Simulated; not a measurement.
# SiGeH2+ (doublet): correlated methods under varied settings

Aim: run SiGeH2+ (doublet) at one geometry under a spread of methods and options, and see what each costs and gives.

Method: the settings change from run to run; program: unnamed code, Gaussian basis.

25 further runs of the same task are left out: 10 that didn't finish, 15 set aside as unsound or not needed.

## (1) The system

The geometry is a PBE0/def2-TZVP stationary point (not a proven minimum) of the parent state, kept for this charge and spin. No spin-orbit coupling is included. The filled d shell of Ge may be among the frozen orbitals whatever the setting's name suggests; the logs give the count.

4 atoms, charge 1, spin multiplicity 2.

Atoms are counted from 1 here; the program's logs count them from 0.

Bond lengths: Si1–Ge2 2.342 Å, Si1–H3 1.495 Å, Si1–H4 1.495 Å. Angles: Ge2–Si1–H3 127.1°, Ge2–Si1–H4 127.1°, H3–Si1–H4 105.7°.

## (2) CISD/6-31G

The input, in.yaml:

```yaml
crystal:
  periodic: [false, false, false]
  atoms:
    - {symbol: Si, position_ang: [0.000000, 0.000000, 1.638136]}
    - {symbol: Ge, position_ang: [0.000000, 0.000000, -0.703890]}
    - {symbol: H, position_ang: [0.000000, 1.191949, 2.541160]}
    - {symbol: H, position_ang: [0.000000, -1.191949, 2.541160]}
basis:
  gaussian: {orbitals: 6-31G, fitting: {mean_field: def2-universal-jkfit}, point_charges: [{charge: -1.00, position_ang: [3.830, 0.182, -0.613]}]}
total_charge: 1
magnetization: {spin_polarized: false, initial_magnetization: 1}
correlation: {active_space: {ras: {orbitals: [4, 1, 22], electrons: 9, max_holes: 2, max_particles: 2}, fixed_orbitals: true}}
```

Started as:

```sh
$ dft run in.yaml --threads 1 --pin off --events-out ev --progress --plain --max-ram 2393MiB
```

Output:

```text
Functional definition: HF
  name "HF"
  cite "Fock, Z. Phys. 61, 126 (1930) doi:10.1007/BF01340294"
  parent pbe
  exchange = exact_x
  correlation = 0
430 factors; integrals over basis functions are off by at most 8.3e-2 eV
mean field evaluation 1: about -64350.7377 eV, gradient 1.2e1 eV
mean field evaluation 2: about -64351.6069 eV, gradient 6.4e0 eV
mean field evaluation 4: about -64351.7953 eV, gradient 5.9e-1 eV
mean field evaluation 8: about -64351.3504 eV, gradient 3.7e0 eV
mean field evaluation 16: about -64351.7639 eV, gradient 6.6e-1 eV
mean field evaluation 32: about -64351.7280 eV, gradient 1.9e0 eV
mean field -64351.79764596 eV, -2364.8849442739 hartree, gradient 2.8e-6 eV, S^2 0.750000; 7 other end points of the search recorded, 0 dependent functions left out
reference -64351.79764596 eV, -2364.8849442739 hartree; 24, 23 occupied and 22, 23 virtual orbitals, 430 factors
state -64354.55405978 eV, -2364.9862406135 hartree
Total energy: -64354.55405978 eV, -2364.9862406135 hartree
```

It took 1.6 s on 1 thread of Arm Neoverse V2, shared host.

From the report: 20,751 determinants.

## (3) FCI/STO-3G

The input, in.yaml:

```yaml
crystal:
  periodic: [false, false, false]
  atoms:
    - {symbol: Si, position_ang: [0.000000, 0.000000, 1.638136]}
    - {symbol: Ge, position_ang: [0.000000, 0.000000, -0.703890]}
    - {symbol: H, position_ang: [0.000000, 1.191949, 2.541160]}
    - {symbol: H, position_ang: [0.000000, -1.191949, 2.541160]}
basis:
  gaussian: {orbitals: STO-3G}
total_charge: 1
magnetization: {spin_polarized: false, initial_magnetization: 1}
correlation: {method: fci, electrons: outside_noble_gas}
```

Launched as before.

Output, shortened:

```text
Functional definition: HF
  name "HF"
  cite "Fock, Z. Phys. 61, 126 (1930) doi:10.1007/BF01340294"
  parent pbe
[...]
399 factors; integrals over basis functions are off by at most 3.4e-8 eV
[...]
mean field -63627.08904177 eV, -2338.2523942952 hartree, gradient 3.1e-6 eV, S^2 0.750000; 6 other end points of the search recorded, 0 dependent functions left out
[...]
determinant -63627.08904177 eV, -2338.2523942952 hartree, with singles and doubles -63629.49179004 eV, -2338.3406936655 hartree
determinant -63626.46609638 eV, -2338.2295014742 hartree, with singles and doubles -63628.50874823 eV, -2338.3045675453 hartree
19 core orbitals not correlated, not the lowest: weight in the atoms' cores, before any rotation towards them, 0.965 or more for the frozen orbitals, at most 0.038 for the correlated occupied ones
reference -63627.08904177 eV, -2338.2523942952 hartree; 5, 4 occupied and 5, 6 virtual orbitals, 399 factors
state -63629.55427243 eV, -2338.3429898509 hartree
Total energy: -63629.55427243 eV, -2338.3429898509 hartree
```

It took 1.7 s on 1 thread of Arm Neoverse V2, shared host.

From the report: 13,132 determinants, symmetry B1.

## (4) CCSD(T) on ROHF/STO-3G

in.yaml: that of step 3 with these lines changed.

```diff
@@ -11,2 +11,3 @@
 magnetization: {spin_polarized: false, initial_magnetization: 1}
-correlation: {method: fci, electrons: outside_noble_gas}
+correlation: {method: ccsd_t, electrons: all}
+output: {forces: true}
```

The command is unchanged.

Output, shortened:

```text
Functional definition: HF
  name "HF"
  cite "Fock, Z. Phys. 61, 126 (1930) doi:10.1007/BF01340294"
  parent pbe
[...]
292 factors; integrals over basis functions are off by at most 1.3e-5 eV
[...]
mean field -63627.08895673 eV, -2338.2523911699 hartree, gradient 1.6e-6 eV, S^2 0.750000; 7 other end points of the search recorded, 0 dependent functions left out
[...]
determinant -63627.08895673 eV, -2338.2523911699 hartree, with singles and doubles -63629.60381386 eV, -2338.3448104647 hartree
determinant -63626.46599593 eV, -2338.2294977828 hartree, with singles and doubles -63628.62439106 eV, -2338.3088173409 hartree
determinant -63624.10868181 eV, -2338.1428680867 hartree, with singles and doubles -63627.56012964 eV, -2338.2697064552 hartree
reference -63627.08895673 eV, -2338.2523911699 hartree; 24, 23 occupied and 5, 6 virtual orbitals, 292 factors
second order -1.67371864 eV of doubles, -0.00465982 eV of singles
cycle   1  -2.51493962 eV  change   -8.2e-5 eV  update   1.9e-3
[...]
cycle  12  -2.51525850 eV  change   -2.4e-7 eV  update   3.1e-7
perturbative correction -0.04649169 eV, -0.0017085380 hartree
[...]
Total energy: -63629.65070691 eV, -2338.3465337528 hartree
Atom 0 at     0.000000     0.000000     1.638136 Å, force     0.000000     0.000000     1.207907 eV/Å
Atom 1 at     0.000000     0.000000    -0.703890 Å, force     0.000000    -0.000000     0.160770 eV/Å
Atom 2 at     0.000000     1.191949     2.541160 Å, force     0.000000    -0.397148    -0.684339 eV/Å
Atom 3 at     0.000000    -1.191949     2.541160 Å, force    -0.000000     0.397148    -0.684339 eV/Å
Dipole moment:    -0.000000    -0.000000     0.403458 e Å
```

It took 6.5 s on 1 thread of Arm Neoverse V2, shared host.

From the report: correlation -2.5618 eV; T1 0.017; largest double amplitude 0.10.

## (5) CISD/pcseg-2

in.yaml: that of step 4 with these lines changed.

```diff
@@ -8,6 +8,5 @@
 basis:
-  gaussian: {orbitals: STO-3G}
+  gaussian: {orbitals: pcseg-2, point_charges: [{charge: -0.50, position_ang: [3.940, 0.251, 0.819]}]}
 total_charge: 1
 magnetization: {spin_polarized: false, initial_magnetization: 1}
-correlation: {method: ccsd_t, electrons: all}
-output: {forces: true}
+correlation: {active_space: {ras: {orbitals: [4, 1, 81], electrons: 9, max_holes: 2, max_particles: 2}, fixed_orbitals: true}}
```

The command is unchanged.

Output:

```text
Functional definition: HF
  name "HF"
  cite "Fock, Z. Phys. 61, 126 (1930) doi:10.1007/BF01340294"
  parent pbe
  exchange = exact_x
  correlation = 0
672 factors; integrals over basis functions are off by at most 7.2e-4 eV
mean field evaluation 1: about -64359.4306 eV, gradient 1.4e1 eV
mean field evaluation 2: about -64359.4358 eV, gradient 1.4e1 eV
mean field evaluation 4: about -64361.0168 eV, gradient 2.2e0 eV
mean field evaluation 8: about -64361.0619 eV, gradient 6.3e-3 eV
mean field evaluation 16: about -64361.0608 eV, gradient 3.6e-1 eV
mean field evaluation 32: about -64358.5253 eV, gradient 4.8e0 eV
mean field -64361.06185004 eV, -2365.2253974942 hartree, gradient 4.8e-6 eV, S^2 0.750000; 5 other end points of the search recorded, 0 dependent functions left out
reference -64361.06185004 eV, -2365.2253974942 hartree; 24, 23 occupied and 81, 82 virtual orbitals, 672 factors
state -64366.03318176 eV, -2365.4080905654 hartree
Total energy: -64366.03318176 eV, -2365.4080905654 hartree
```

Wall time 29 s (1 thread of Arm Neoverse V2, shared host); peak memory 0.57 GiB.

From the report: 277,106 determinants.

## (6) CCSDT/cc-pVDZ

The input, in.yaml:

```yaml
crystal:
  periodic: [false, false, false]
  atoms:
    - {symbol: Si, position_ang: [0.000000, 0.000000, 1.638136]}
    - {symbol: Ge, position_ang: [0.000000, 0.000000, -0.703890]}
    - {symbol: H, position_ang: [0.000000, 1.191949, 2.541160]}
    - {symbol: H, position_ang: [0.000000, -1.191949, 2.541160]}
basis:
  gaussian: {orbitals: cc-pVDZ}
total_charge: 1
magnetization: {spin_polarized: false, initial_magnetization: 1}
hamiltonian: {xc: {name: B3LYP}}
correlation: {method: ccsdt, electrons: outside_noble_gas}
scf: {lower_state_search: off}
output: {forces: true}
```

The command is unchanged.

Output, shortened:

```text
Functional definition: B3LYP
  name "B3LYP"
  cite "Stephens, Devlin, Chabalowski & Frisch, J. Phys. Chem. 98, 11623 (1994) doi:10.1021/j100096a001"
  cite "Becke, Phys. Rev. A 38, 3098 (1988) doi:10.1103/PhysRevA.38.3098"
  cite "Lee, Yang & Parr, Phys. Rev. B 37, 785 (1988) doi:10.1103/PhysRevB.37.785"
  cite "Vosko, Wilk & Nusair, Can. J. Phys. 58, 1200 (1980) doi:10.1139/p80-159"
[...]
1065 factors; integrals over basis functions are off by at most 1.7e-7 eV
[...]
mean field -64419.62215496 eV, -2367.3774490066 hartree, gradient 2.2e-6 eV, S^2 0.750000; 0 other end points of the search recorded, 0 dependent functions left out
19 core orbitals not correlated: weight in the atoms' cores, before any rotation towards them, 1.000 or more for the frozen orbitals, at most 0.000 for the correlated occupied ones
reference -64357.43997023 eV, -2365.0922958662 hartree; 5, 4 occupied and 31, 32 virtual orbitals, 1065 factors
second order -3.89322584 eV of doubles, -0.23722975 eV of singles
cycle   1  -4.73061222 eV  change   -6.0e-1 eV  update   7.9e-2
[...]
cycle  18  -5.17785616 eV  change    1.9e-7 eV  update   3.3e-7
[...]
Total energy: -64362.61782638 eV, -2365.2825785702 hartree
Atom 0 at     0.000000     0.000000     1.638136 Å, force     0.000000    -0.000000     1.695737 eV/Å
Atom 1 at     0.000000     0.000000    -0.703890 Å, force     0.000000    -0.000000    -1.100767 eV/Å
Atom 2 at     0.000000     1.191949     2.541160 Å, force    -0.000000     0.163442    -0.297485 eV/Å
Atom 3 at     0.000000    -1.191949     2.541160 Å, force     0.000000    -0.163442    -0.297485 eV/Å
Dipole moment:     0.000000    -0.000000     0.313752 e Å
Checks for a lower state left out: starts, cluster_reference, orbital_swaps, neighbouring_geometries, increment
```

It took 60 s on 1 thread of Arm Neoverse V2, shared host; peak memory 0.73 GiB.

From the report: correlation -5.1779 eV; T1 0.020; largest double amplitude 0.08. The orbitals are Kohn-Sham ones, so correlation energy and T1 don't compare with those on Hartree-Fock orbitals.

## (7) All runs side by side

Where basis and cores are those of an earlier UCCSDT(Q)/cc-pVDZ run (-64362.8426 eV), and the state is the same kind, the miss against it is given.

| level | correlated | functions | energy (eV) | from UCCSDT(Q) (meV) | time |
| --- | --- | --- | --- | --- | --- |
| CISD/6-31G (beside a point charge) | outside noble gas | 46 | -64354.5541 |  | 1.6 s |
| FCI/STO-3G | outside noble gas | 29 | -63629.5543 |  | 1.7 s |
| CCSD(T) on ROHF/STO-3G | all | 29 | -63629.6507 |  | 6.5 s |
| CISD/pcseg-2 (beside a point charge) | outside noble gas | 105 | -64366.0332 |  | 29 s |
| CCSDT/cc-pVDZ (on B3LYP orbitals) | outside noble gas | 55 | -64362.6178 | 224.7 | 60 s |

## (8) Outcome

```
quantity                                      value
    runs                                          5
quickest  CISD/6-31G (beside a point charge), 1.6 s
 slowest    CCSDT/cc-pVDZ (on B3LYP orbitals), 60 s
```

What this shows: Total energies in different bases, with other cores or another treatment of relativity can't be set against each other. CCSDT/cc-pVDZ (on B3LYP orbitals) took 37 times as long as CISD/6-31G (beside a point charge); the jobs differ in more than the method. Cores frozen from Kohn-Sham orbitals shift the total energy.
